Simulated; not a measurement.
# C: interstitial Si

What does interstitial Si do to the electrons of C (P6_3mc host)? The defect is relaxed in a supercell and its densities are compared with the perfect crystal's.

The COD entry's cell or inner coordinates are ideal or old and differ from later refinements, so a difference from it is no clean test against experiment.

Method: DFT PBE, scalar-relativistic, plane waves, PAW.

### Step 1. The starting structure

The structure is hexagonal, space group P6_3mc (No. 186). The conventional cell has a = 2.470 Å, b = 2.470 Å, c = 6.790 Å, α = 90.00°, β = 90.00°, γ = 120.00°. C (site symmetry 3m) has 3 C at 1.43 Å in its first shell of neighbours.

Structure file:

```cif
data_structure
_symmetry_space_group_name_H-M 'P 1'
_symmetry_Int_Tables_number 1
_cell_length_a 8.0254
_cell_length_b 8.0254
_cell_length_c 8.5563
_cell_angle_alpha 105.458
_cell_angle_beta 105.458
_cell_angle_gamma 115.573
_cell_volume 430.50
loop_
_atom_site_label
_atom_site_type_symbol
_atom_site_fract_x
_atom_site_fract_y
_atom_site_fract_z
_atom_site_occupancy
C1 C 0.00000 0.00000 0.00000 1
C2 C 0.50000 0.50000 0.00000 1
C3 C 0.66667 0.66667 0.83333 1
C4 C 0.16667 0.16667 0.83333 1
C5 C 0.33333 0.33333 0.66667 1
C6 C 0.83333 0.83333 0.66667 1
C7 C 0.00000 0.00000 0.50000 1
C8 C 0.50000 0.50000 0.50000 1
C9 C 0.66667 0.66667 0.33333 1
C10 C 0.16667 0.16667 0.33333 1
C11 C 0.33333 0.33333 0.16667 1
C12 C 0.83333 0.83333 0.16667 1
C13 C 0.75000 0.25000 0.00000 1
C14 C 0.25000 0.75000 0.00000 1
C15 C 0.41667 0.91667 0.83333 1
C16 C 0.91667 0.41667 0.83333 1
C17 C 0.08333 0.58333 0.66667 1
C18 C 0.58333 0.08333 0.66667 1
C19 C 0.75000 0.25000 0.50000 1
C20 C 0.25000 0.75000 0.50000 1
C21 C 0.41667 0.91667 0.33333 1
C22 C 0.91667 0.41667 0.33333 1
C23 C 0.08333 0.58333 0.16667 1
C24 C 0.58333 0.08333 0.16667 1
C25 C 0.16417 0.16917 0.00000 1
C26 C 0.66417 0.66917 0.00000 1
C27 C 0.83083 0.83583 0.83333 1
C28 C 0.33083 0.33583 0.83333 1
C29 C 0.49750 0.50250 0.66667 1
C30 C 0.99750 0.00250 0.66667 1
C31 C 0.16417 0.16917 0.50000 1
C32 C 0.66417 0.66917 0.50000 1
C33 C 0.83083 0.83583 0.33333 1
C34 C 0.33083 0.33583 0.33333 1
C35 C 0.49750 0.50250 0.16667 1
C36 C 0.99750 0.00250 0.16667 1
C37 C 0.58083 0.08583 0.00000 1
C38 C 0.08083 0.58583 0.00000 1
C39 C 0.24750 0.75250 0.83333 1
C40 C 0.74750 0.25250 0.83333 1
C41 C 0.91417 0.41917 0.66667 1
C42 C 0.41417 0.91917 0.66667 1
C43 C 0.58083 0.08583 0.50000 1
C44 C 0.08083 0.58583 0.50000 1
C45 C 0.24750 0.75250 0.33333 1
C46 C 0.74750 0.25250 0.33333 1
C47 C 0.91417 0.41917 0.16667 1
C48 C 0.41417 0.91917 0.16667 1
```

The runs take a perfect supercell of 48 atoms; the defect goes to fractional position (0.667, 0.417, 0.667).

### Step 2. The perfect supercell

File input.yaml:

```yaml
crystal:
  lattice:
    - [3.705, -2.139083, -6.79]
    - [3.705, -2.139083, 6.79]
    - [-7.41, -4.278165, 0.0]
  atoms:
    - { symbol: C, position: [0.0, 0.0, 0.0] }
    - { symbol: C, position: [0.5, 0.5, 0.0] }
    - { symbol: C, position: [0.666667, 0.666666, 0.833333] }
    - { symbol: C, position: [0.166667, 0.166666, 0.833333] }
    - { symbol: C, position: [0.333333, 0.333334, 0.666667] }
    - { symbol: C, position: [0.833333, 0.833334, 0.666667] }
    - { symbol: C, position: [0.0, 0.0, 0.5] }
    - { symbol: C, position: [0.5, 0.5, 0.5] }
    - { symbol: C, position: [0.666667, 0.666666, 0.333333] }
    - { symbol: C, position: [0.166667, 0.166666, 0.333333] }
    - { symbol: C, position: [0.333333, 0.333334, 0.166667] }
    - { symbol: C, position: [0.833333, 0.833334, 0.166667] }
    - { symbol: C, position: [0.75, 0.25, 0.0] }
    - { symbol: C, position: [0.25, 0.75, 0.0] }
    - { symbol: C, position: [0.416667, 0.916666, 0.833333] }
    - { symbol: C, position: [0.916667, 0.416666, 0.833333] }
    - { symbol: C, position: [0.083333, 0.583334, 0.666667] }
    - { symbol: C, position: [0.583333, 0.083334, 0.666667] }
    - { symbol: C, position: [0.75, 0.25, 0.5] }
    - { symbol: C, position: [0.25, 0.75, 0.5] }
    - { symbol: C, position: [0.416667, 0.916666, 0.333333] }
    - { symbol: C, position: [0.916667, 0.416666, 0.333333] }
    - { symbol: C, position: [0.083333, 0.583334, 0.166667] }
    - { symbol: C, position: [0.583333, 0.083334, 0.166667] }
    - { symbol: C, position: [0.164167, 0.169167, 0.0] }
    - { symbol: C, position: [0.664167, 0.669167, 0.0] }
    - { symbol: C, position: [0.830834, 0.835833, 0.833333] }
    - { symbol: C, position: [0.330834, 0.335833, 0.833333] }
    - { symbol: C, position: [0.4975, 0.502501, 0.666667] }
    - { symbol: C, position: [0.9975, 0.002501, 0.666667] }
    - { symbol: C, position: [0.164167, 0.169167, 0.5] }
    - { symbol: C, position: [0.664167, 0.669167, 0.5] }
    - { symbol: C, position: [0.830834, 0.835833, 0.333333] }
    - { symbol: C, position: [0.330834, 0.335833, 0.333333] }
    - { symbol: C, position: [0.4975, 0.502501, 0.166667] }
    - { symbol: C, position: [0.9975, 0.002501, 0.166667] }
    - { symbol: C, position: [0.580833, 0.085833, 0.0] }
    - { symbol: C, position: [0.080833, 0.585833, 0.0] }
    - { symbol: C, position: [0.2475, 0.752499, 0.833333] }
    - { symbol: C, position: [0.7475, 0.252499, 0.833333] }
    - { symbol: C, position: [0.914166, 0.419167, 0.666667] }
    - { symbol: C, position: [0.414166, 0.919167, 0.666667] }
    - { symbol: C, position: [0.580833, 0.085833, 0.5] }
    - { symbol: C, position: [0.080833, 0.585833, 0.5] }
    - { symbol: C, position: [0.2475, 0.752499, 0.333333] }
    - { symbol: C, position: [0.7475, 0.252499, 0.333333] }
    - { symbol: C, position: [0.914166, 0.419167, 0.166667] }
    - { symbol: C, position: [0.414166, 0.919167, 0.166667] }
basis:
  ecutwfc: 420
  fft_grid_basis: typed
kpoints:
  mp_grid: { grid: [2, 2, 2] }
hamiltonian:
  xc: pbe
  pseudopotentials: { kind: paw }
scf:
  occupations: { method: gaussian, width: 0.05 }
output:
  forces: true
  stress: false
  eigenvalues: true
  bader: false
  write_density: true
  volumetric_format: npy
```

Command:

```bash
> dft run input.yaml --threads 4 --pin off --max-ram 10240MiB --backend cpu --events-out ev --progress --plain --runs-dir out
```

Standard output, shortened:

```text
Warning: the atoms were moved onto the symmetric positions of the space group found under crystal.symmetry.tolerance 1.0e-5 (fractional; no operation is sought that the atoms, as they stand in a round, miss by more than twice it, and no atom is moved by as much as it), and the run uses [...]
Warning: RAYON_NUM_THREADS=4 ignored (pool sized by the plan → 4); use --threads N
[...]
Pseudopotentials: kind: paw
Pseudopotential: C, paw, valence charge 4, recommended cutoff 420 eV (normal), C.paw
Functional definition: PBE
[...]
Crystal: 48 atoms, lattice volume = 430.502 Å³
Basis set: ecut = 420 eV, 8441 PW (Γ), exchange–correlation on 108×108×120 points (8 copies of the dense FFT grid, shifted against one another)
Bands: 144, of which v1, the nominal top of the filled ones, is band 96 counted from 1 (95 counted from 0)
Symmetry: 48 space group operations
[...]
SCF iter   7: F=-12043.581444 eV  HF=-12043.581444 eV  |F-HF|=4.68e-9  |Δ(HF+E_count)|=   8.99e-8  Δρ=7.23e-7  dr2=1.53e-9  ethr=2.40e-11  ⟨swp⟩=1.8  Hψ=1904  notcnv=0
[...]
SCF converged after 7 iterations
Free energy (F): -12043.581444 eV
[...]
E sigma→0 (E₀):  -12043.561470 eV
Entropy (-TS):   -0.039948 eV (-0.832 meV/atom)
Fermi energy:    6.796822 eV
[...]
--- Forces (eV/Å), atoms counted from 1 ---
  atom   1  C      0.00067007    -0.00038687     0.56532420
  atom   2  C      0.00067007    -0.00038687     0.56532420
  atom   3  C      0.00067007    -0.00038687     0.56532420
  atom   4  C      0.00067007    -0.00038687     0.56532420
  atom   5  C      0.00067007    -0.00038687     0.56532420
  atom   6  C      0.00067007    -0.00038687     0.56532420
  atom   7  C      0.00067007    -0.00038687     0.56532420
  atom   8  C      0.00067007    -0.00038687     0.56532420
[...]
--- Band table (eV; the first three rows and the last of 5) ---
[...]
```

Wall time 2.7 s (4 threads of Intel Xeon 6975P-C (Granite Rapids), shared host); peak memory 1.6 GiB.

### Step 3. Relaxing the defect cell

Atoms within 3.2 Å of the site are nudged at random by about 0.03 Å, and the nearest get small starting moments, so that symmetry and spin can break.

File input.yaml:

```yaml
crystal:
  lattice:
    - [3.705, -2.139083, -6.79]
    - [3.705, -2.139083, 6.79]
    - [-7.41, -4.278165, 0.0]
  atoms:
    - { symbol: C, position: [0.0, 0.0, 0.0] }
    - { symbol: C, position: [0.5, 0.5, 0.0] }
    - { symbol: C, position: [0.6643015462, 0.6708573758, 0.8352777173], spin: 0.5 }
    - { symbol: C, position: [0.166667, 0.166666, 0.833333] }
    - { symbol: C, position: [0.3320380988, 0.3324798762, 0.6611603535] }
    - { symbol: C, position: [0.83822599, 0.8358073408, 0.6637265868] }
    - { symbol: C, position: [0.0, 0.0, 0.5] }
    - { symbol: C, position: [0.4978047657, 0.5016543352, 0.4975314015], spin: 0.5 }
    - { symbol: C, position: [0.666667, 0.666666, 0.333333] }
    - { symbol: C, position: [0.166667, 0.166666, 0.333333] }
    - { symbol: C, position: [0.333333, 0.333334, 0.166667] }
    - { symbol: C, position: [0.833333, 0.833334, 0.166667] }
    - { symbol: C, position: [0.75, 0.25, 0.0] }
    - { symbol: C, position: [0.25, 0.75, 0.0] }
    - { symbol: C, position: [0.416667, 0.916666, 0.833333] }
    - { symbol: C, position: [0.9113003903, 0.4112035138, 0.8352321579], spin: 0.5 }
    - { symbol: C, position: [0.0811866778, 0.5813548613, 0.6609073486] }
    - { symbol: C, position: [0.5864275879, 0.0841462717, 0.6690004145] }
    - { symbol: C, position: [0.7541493158, 0.2527765791, 0.4995638189], spin: 0.5 }
    - { symbol: C, position: [0.25, 0.75, 0.5] }
    - { symbol: C, position: [0.416667, 0.916666, 0.333333] }
    - { symbol: C, position: [0.916667, 0.416666, 0.333333] }
    - { symbol: C, position: [0.083333, 0.583334, 0.166667] }
    - { symbol: C, position: [0.583333, 0.083334, 0.166667] }
    - { symbol: C, position: [0.164167, 0.169167, 0.0] }
    - { symbol: C, position: [0.6683660637, 0.6688257803, 0.0037007209] }
    - { symbol: C, position: [0.8312118484, 0.8328351165, 0.8299608466] }
    - { symbol: C, position: [0.330834, 0.335833, 0.833333] }
    - { symbol: C, position: [0.496119425, 0.5051995311, 0.6739943395], spin: 0.5 }
    - { symbol: C, position: [0.9975, 0.002501, 0.666667] }
    - { symbol: C, position: [0.164167, 0.169167, 0.5] }
    - { symbol: C, position: [0.671113908, 0.6701064459, 0.4982591379] }
    - { symbol: C, position: [0.830834, 0.835833, 0.333333] }
    - { symbol: C, position: [0.334174463, 0.3412613789, 0.3325643136] }
    - { symbol: C, position: [0.4975, 0.502501, 0.166667] }
    - { symbol: C, position: [0.9975, 0.002501, 0.166667] }
    - { symbol: C, position: [0.580833, 0.085833, 0.0] }
    - { symbol: C, position: [0.0783899639, 0.5834781915, -0.0040914485] }
    - { symbol: C, position: [0.2475, 0.752499, 0.833333] }
    - { symbol: C, position: [0.7509846847, 0.2454714344, 0.8318226492] }
    - { symbol: C, position: [0.915295019, 0.4123205051, 0.6662267622], spin: 0.5 }
    - { symbol: C, position: [0.414166, 0.919167, 0.666667] }
    - { symbol: C, position: [0.5816639788, 0.0865319571, 0.4974716703] }
    - { symbol: C, position: [0.080833, 0.585833, 0.5] }
    - { symbol: C, position: [0.2475, 0.752499, 0.333333] }
    - { symbol: C, position: [0.7506146596, 0.2479887783, 0.3363079494] }
    - { symbol: C, position: [0.914166, 0.419167, 0.166667] }
    - { symbol: C, position: [0.414166, 0.919167, 0.166667] }
    - { symbol: Si, position: [0.6721810292, 0.4255294994, 0.6723464557], spin: 0.5 }
magnetization:
  spin_polarized: true
basis:
  ecutwfc: 420
  fft_grid_basis: typed
kpoints:
  mp_grid: { grid: [2, 2, 2] }
hamiltonian:
  xc: pbe
  pseudopotentials: { kind: paw }
scf:
  occupations: { method: gaussian, width: 0.05 }
output:
  forces: true
  stress: false
  eigenvalues: false
  bader: false
  write_density: false
  volumetric_format: npy
  populations: true
relax:
  adjacent_minimum: "off"
  max_steps: 30
  f_tol: 0.05
```

Command:

```bash
> dft run input.yaml --threads 4 --pin off --max-ram 10240MiB --backend cpu --events-out ev --progress --plain --runs-dir out
```

Standard output:

```text
settings of this run that can trade accuracy for cost: output.eigenvalues: false. Do not mix this run's numbers with those of runs without the same settings; the input reference describes each key
Warning: RAYON_NUM_THREADS=4 ignored (pool sized by the plan → 4); use --threads N
Engine: dft, x86_64-unknown-linux-gnu
[... 2 set-up lines as earlier in the session ...]
Pseudopotential: Si, paw, valence charge 4, recommended cutoff 420 eV (normal), Si.paw
[... 1 set-up line as earlier in the session ...]
  parameter kappa = 0.804
  parameter beta = 0.06672455060314922
  exchange = pbe_x(kappa = kappa, mu = beta*pi^2/3)
  correlation = pbe_c(beta = beta)
Crystal: 49 atoms, lattice volume = 430.502 Å³
Basis set: ecut = 420 eV, 8441 PW (Γ), exchange–correlation on 108×108×120 points (8 copies of the dense FFT grid, shifted against one another)
Bands: 149, of which v1, the nominal top of the filled ones, is band 98 counted from 1 (97 counted from 0)
Symmetry: 1 space group operations
Space group: P1 (ITA 1), of the structure as read, at distance tolerance 7.6e-5 Å
Magnetic group: BNS 1.1 (UNI 1), of the structure as read, at distance tolerance 7.6e-5 Å
k-points: 8
Non-local potential: C, projectors of the file, l = 0: 2, l = 1: 2, l = 2: 1
Non-local potential: Si, projectors of the file, l = 0: 2, l = 1: 2, l = 2: 2
PAW form: soft (Blöchl's): semilocal exchange-correlation on the pseudo side does not see the compensation charge
PAW one-centre angular grid: C, 110 points (default); XC on 64 Gauss nodes
PAW one-centre angular grid: Si, 110 points (default); XC on 64 Gauss nodes
Initial density: superposition of atomic densities (chi_scale 0.1, normalization cell, long waves kept (reshape's long-wave potential 0.13 eV rms))
Starting moments: Σ|m| = 3.5 μB on 7 of 49 sites
Initial wavefunctions: pseudopotential atomic-orbital guess
Functional: x = pbe(κ = 0.804, μ = 0.2195149727645171), c = pbe(β = 0.06672455060314922)
SCF iter   1: F=—  HF=-12695.818884 eV  |F-HF|=—  |Δ(HF+E_count)|=         —  Δρ=6.71e-2 (↑6.24e-2 ↓6.71e-2)  dr2=6.40e1  dr2_m=4.49e-1  M=0.786 μB ∫|m|=1.025 μB  β_m=0.30  ethr=3.10e-3  ⟨swp⟩=5.8  Hψ=10584  notcnv=0  defer=403
preconditioner: auto → Kerker (q_TF=auto, 2.393 Å⁻¹)  [metal: Δε(μ)=0.019 eV  Ē_g=16.102 eV  σ=0.050 eV  W_gap=0.21  n_scr=94 (ndim 8)  ℏωp=25.1 eV  f_vac=0.000  D(μ)=7.74/eV (n_scr^D=44)]
spin=Collinear: Kerker preconditioning applied to the charge; magnetization (m = ρ↑ − ρ↓) channel mixes plain (no charge-response kernel on spin).
SCF iter   2: F=—  HF=-12686.445069 eV  |F-HF|=—  |Δ(HF+E_count)|=    9.37e0  Δρ=4.98e-2 (↑4.63e-2 ↓4.98e-2)  dr2=3.73e1  dr2_m=2.49e-1  M=0.477 μB ∫|m|=0.822 μB  β_m=0.30  ethr=3.10e-3  ⟨swp⟩=2.6  Hψ=4116  notcnv=0  defer=700
SCF iter   3: F=—  HF=-12671.479125 eV  |F-HF|=—  |Δ(HF+E_count)|=    1.50e1  Δρ=1.18e-2 (↑1.05e-2 ↓1.18e-2)  dr2=2.46e0  dr2_m=1.53e-1  M=0.228 μB ∫|m|=0.566 μB  β_m=0.30  ethr=3.10e-3  ⟨swp⟩=3.9  Hψ=3544  notcnv=0  defer=700
SCF iter   4: F=—  HF=-12671.719612 eV  |F-HF|=—  |Δ(HF+E_count)|=   2.40e-1  Δρ=7.98e-3 (↑7.33e-3 ↓7.98e-3)  dr2=1.05e0  dr2_m=8.60e-2  M=0.171 μB ∫|m|=0.446 μB  β_m=0.30  ethr=1.26e-3  ⟨swp⟩=2.0  Hψ=2822  notcnv=0  defer=705
SCF iter   5: F=—  HF=-12671.842275 eV  |F-HF|=—  |Δ(HF+E_count)|=   1.23e-1  Δρ=4.32e-3 (↑4.32e-3 ↓4.27e-3)  dr2=1.29e-1  dr2_m=4.72e-2  M=0.114 μB ∫|m|=0.355 μB  β_m=0.30  ethr=5.36e-4  ⟨swp⟩=2.9  Hψ=2773  notcnv=0  defer=710
SCF iter   6: F=—  HF=-12671.924067 eV  |F-HF|=—  |Δ(HF+E_count)|=   8.18e-2  Δρ=3.21e-3 (↑3.21e-3 ↓3.03e-3)  dr2=3.49e-2  dr2_m=2.73e-2  M=0.072 μB ∫|m|=0.285 μB  β_m=0.30  ethr=6.56e-5  ⟨swp⟩=2.1  Hψ=3847  notcnv=0  defer=712
SCF iter   7: F=—  HF=-12671.962447 eV  |F-HF|=—  |Δ(HF+E_count)|=   3.84e-2  Δρ=2.20e-3 (↑2.09e-3 ↓2.20e-3)  dr2=8.36e-3  dr2_m=1.56e-2  M=0.052 μB ∫|m|=0.231 μB  β_m=0.30  ethr=1.78e-5  ⟨swp⟩=2.0  Hψ=2791  notcnv=0  defer=712
Mixer restart at iter 7: flushing history
[... 118 lines left out ...]
    - { symbol: C, position: [0.2584945294824329, 0.752606109436044, 0.49963372487240687] }
    - { symbol: C, position: [0.4304725495851485, 0.9127841250430491, 0.3322245906125715] }
    - { symbol: C, position: [0.9276990487959229, 0.41753737784813943, 0.3330233812007948] }
    - { symbol: C, position: [0.09515218871772313, 0.5834628913996832, 0.1667934458376261] }
    - { symbol: C, position: [0.5948777730078838, 0.08315902703654038, 0.16621259642225925] }
    - { symbol: C, position: [0.15943650561796724, 0.16566116594649843, -7.82570308172914e-5] }
    - { symbol: C, position: [0.651192191864945, 0.6740928378013022, 0.001170421724001447] }
    - { symbol: C, position: [0.8189713524766504, 0.8418268809860172, 0.8333458551233079] }
    - { symbol: C, position: [0.3177346454586531, 0.33949774633047375, 0.8339963735398374] }
    - { symbol: C, position: [0.45905749462186896, 0.5307587507071286, 0.6666113300822905] }
    - { symbol: C, position: [0.9912513631817071, 0.0007452800944880433, 0.666609299077336] }
    - { symbol: C, position: [0.15033747000214392, 0.17211593048979118, 0.4992208919587455] }
    - { symbol: C, position: [0.6522264328124744, 0.6750931015852618, 0.4998726802823691] }
    - { symbol: C, position: [0.8261490698349673, 0.8323284848089071, 0.33329540671217167] }
    - { symbol: C, position: [0.31659202804083386, 0.33956111168331704, 0.3320401052554565] }
    - { symbol: C, position: [0.4902962510707567, 0.5017222087143225, 0.16675005171681462] }
    - { symbol: C, position: [0.9901497936077508, 0.0015794962229065956, 0.16646595141835482] }
    - { symbol: C, position: [0.5938471834740278, 0.08434078097566944, 9.012510429481924e-5] }
    - { symbol: C, position: [0.09929261846034335, 0.5804387889077836, 0.0005508230895338861] }
    - { symbol: C, position: [0.25933980602463835, 0.7529746434089453, 0.833319877489492] }
    - { symbol: C, position: [0.7727697164637275, 0.23925893792448782, 0.834802807222157] }
    - { symbol: C, position: [0.9406005267085344, 0.407625459507119, 0.6664962757643873] }
    - { symbol: C, position: [0.42807561542109607, 0.9158246871005067, 0.6665073554946763] }
    - { symbol: C, position: [0.6044920796460336, 0.07090104255161966, 0.4981878838047571] }
    - { symbol: C, position: [0.09251928936029735, 0.5861552285326965, 0.49968399099726135] }
    - { symbol: C, position: [0.26026804622633737, 0.7507350723553963, 0.3329171486630569] }
    - { symbol: C, position: [0.7652572674189781, 0.2463802495622005, 0.3324533521931103] }
    - { symbol: C, position: [0.928260749524622, 0.4168703591753362, 0.16686994477242195] }
    - { symbol: C, position: [0.42791265655815036, 0.9164747101615736, 0.1661282379925872] }
    - { symbol: Si, position: [0.6257797628267697, 0.39452057456263667, 0.6663577570688166] }
--- Löwdin populations: 49 sites ---
  site symbol       q [e]    m [muB]
     0      C      3.9621     0.0000
     1      C      3.9707     0.0000
     2      C      4.0153     0.0000
     3      C      3.9618     0.0000
     4      C      3.9986    -0.0000
     5      C      3.9767     0.0000
     6      C      3.9618     0.0000
     7      C      4.0154     0.0000
     8      C      3.9621     0.0000
     9      C      3.9707     0.0000
    10      C      3.9599     0.0000
    11      C      3.9599     0.0000
    12      C      3.9715     0.0000
    13      C      3.9683     0.0000
    14      C      3.9683    -0.0000
    15      C      3.9837     0.0000
    16      C      3.9692    -0.0000
    17      C      3.9791    -0.0000
    18      C      3.9838     0.0000
    19      C      3.9683    -0.0000
    20      C      3.9715     0.0000
    21      C      3.9683     0.0000
    22      C      3.9658     0.0000
    23      C      3.9658     0.0000
    24      C      3.9775    -0.0000
    25      C      3.9802    -0.0000
    26      C      3.9810    -0.0000
    27      C      3.9883    -0.0000
    28      C      4.0500     0.0000
    29      C      3.9780    -0.0000
    30      C      3.9883    -0.0000
    31      C      3.9810    -0.0000
    32      C      3.9775    -0.0000
    33      C      3.9802    -0.0000
    34      C      3.9696    -0.0000
    35      C      3.9696    -0.0000
    36      C      3.9804     0.0000
    37      C      3.9840    -0.0000
    38      C      3.9808     0.0000
    39      C      3.9966    -0.0000
    40      C      3.9993    -0.0000
    41      C      3.9860     0.0000
    42      C      3.9966    -0.0000
    43      C      3.9808     0.0000
    44      C      3.9804     0.0000
    45      C      3.9840    -0.0000
    46      C      3.9785    -0.0000
    47      C      3.9785    -0.0000
    48     Si      3.2851     0.0000
  spilling = 0.008618 (of n_electrons = 196.000000)
settings of this run that can trade accuracy for cost: output.eigenvalues: false. Do not mix this run's numbers with those of runs without the same settings; the input reference describes each key
```

It took 74 s on 4 threads of Intel Xeon 6975P-C (Granite Rapids), shared host; peak memory 2.1 GiB.

```csv
step,energy from step 1 (eV),largest force component (eV/Å)
1,0.000,4.445
2,-1.782,3.104
3,-2.620,1.212
4,-2.755,0.557
5,-2.795,0.216
6,-2.791,0.352
7,-2.811,0.118
8,-2.820,0.069
9,-2.825,0.045
```

(Part 1 of 4 ends here.)
